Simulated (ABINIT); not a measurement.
**CoIr: single point with PBE**

Crystal: CoIr.

```xyz
2
Lattice="2.6746 0.0000 0.0000 -1.3373 2.3163 0.0000 0.0000 0.0000 4.1025" Properties=species:S:1:pos:R:3 pbc="T T T"
Ir    1.3373    0.7721    2.0513
Co    0.0000    0.0000    0.0000
```

The cell comes from a database or a generator and needn't be the stable form of this composition.

```yaml
Program: ABINIT 10.8.3 (patched build)
Task: single point
Functional: PBE
Potentials_or_basis: JTH PAW PBE v2.0
Cutoff: 707 eV
k_mesh: 11 × 11 × 7
Occupations: fermi-dirac, width 0.05 eV
Spin: collinear spin, ferromagnetic start
Starting_moments: "[0.6, 2.0] μB"
```

```json
{
  "Pressure": "5.8 GPa",
  "Band gap on the k mesh": "none (metal or under the smearing width)",
  "Net moment": "1.84 μB per cell",
  "Site moments": "Ir +0.27; Co +1.63 μB",
  "Valence electrons inside the program's atomic spheres": "Ir 13.66; Co 15.51"
}
```

Stress tensor (GPa, compression positive):
```
 3.40  0.00  0.00
 0.00  3.40  0.00
 0.00  0.00 10.58
```

Levels at points of the mesh, in eV from the Fermi level:
Spin up:
```tsv
k point	band 14	band 15	band 16	band 17	band 18	band 19	band 20	band 21
(0.00, 0.00, 0.00)	-2.42	-2.33	-2.33	0.01	0.01	0.14	5.40	7.78
```
Spin down:
```csv
k point,band 11,band 12,band 13,band 14,band 15,band 16,band 17,band 18,band 19,band 20
"(0.00, 0.00, 0.00)",-3.27,-1.34,-1.30,-1.30,-0.84,-0.84,0.15,0.80,0.80,5.24
```

It took 3.1 min on 1 thread of AMD EPYC 7R43 64-Core Processor (Zen 3) (shared host), peak memory 0.2 GiB.

Caveat: small starting moments can end in a higher magnetic state in this program. Spin-orbit coupling is left out, which matters for the levels of Ir.
